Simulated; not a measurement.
Crystal: InPt.

```
Pt In
1.0
     1.58244    0.91362    4.32863
    -1.58244    0.91362    4.32863
     0.00000   -1.82725    4.32863
Pt In
1 1
Cartesian
  0.0000 0.0000 0.0000
  0.0000 0.0000 6.4930
```

The cell comes from a database or a generator and needn't be the stable form of this composition.

- Program: an electronic-structure code
- Task: relaxation of cell and atoms
- Functional: HSEsol
- Potentials or basis: built-in PAW
- Cutoff: 420 eV (not typed: the program's choice for these potentials)
- k mesh: 5 × 5 × 5
- Occupations: fermi-dirac, width 0.05 eV
- Spin: no spin polarisation

At the start: volume 18.77 Å³/atom.

Q: How do energy, volume and symmetry change on relaxing?

A: It ends after 5 steps and the volume is 17.58 Å³/atom (-6.4 %); space group R-3m (No. 166, to 0.05 Å).

Step by step:
```tsv
step	energy change (eV)	largest force (eV/Å)	volume (Å³)
1	0.0000	0.0000	37.55
2	-0.0676	0.0000	35.56
3	-0.0698	0.0000	35.09
4	-0.0698	0.0000	35.16
5	-0.0688	0.0000	35.16
```

Final structure:
```
Pt In
1.0
     1.54577    0.89245    4.24741
    -1.54577    0.89245    4.24741
     0.00000   -1.78490    4.24741
Pt In
1 1
Direct
  0.00000 0.00000 0.00000
  0.50000 0.50000 0.50000
```

Caveat: the k mesh is coarse (spacing up to 0.47 Å⁻¹), so the values aren't converged, least of all with exact exchange; the plane-wave basis is chosen anew once the cell has moved, so the energies of steps on either side of that aren't comparable; the PAW data sets come from PBE, with cores solved anew for the run's functional, which leaves a small shift of forces and pressure.

The HSEsol cell relaxation behind this (2 atoms in its input) took 61 s (wall time) on one NVIDIA H100 GPU, with 2 threads of AMD EPYC 7R13 (Zen 3). The host was shared with other jobs. The program was a development build.
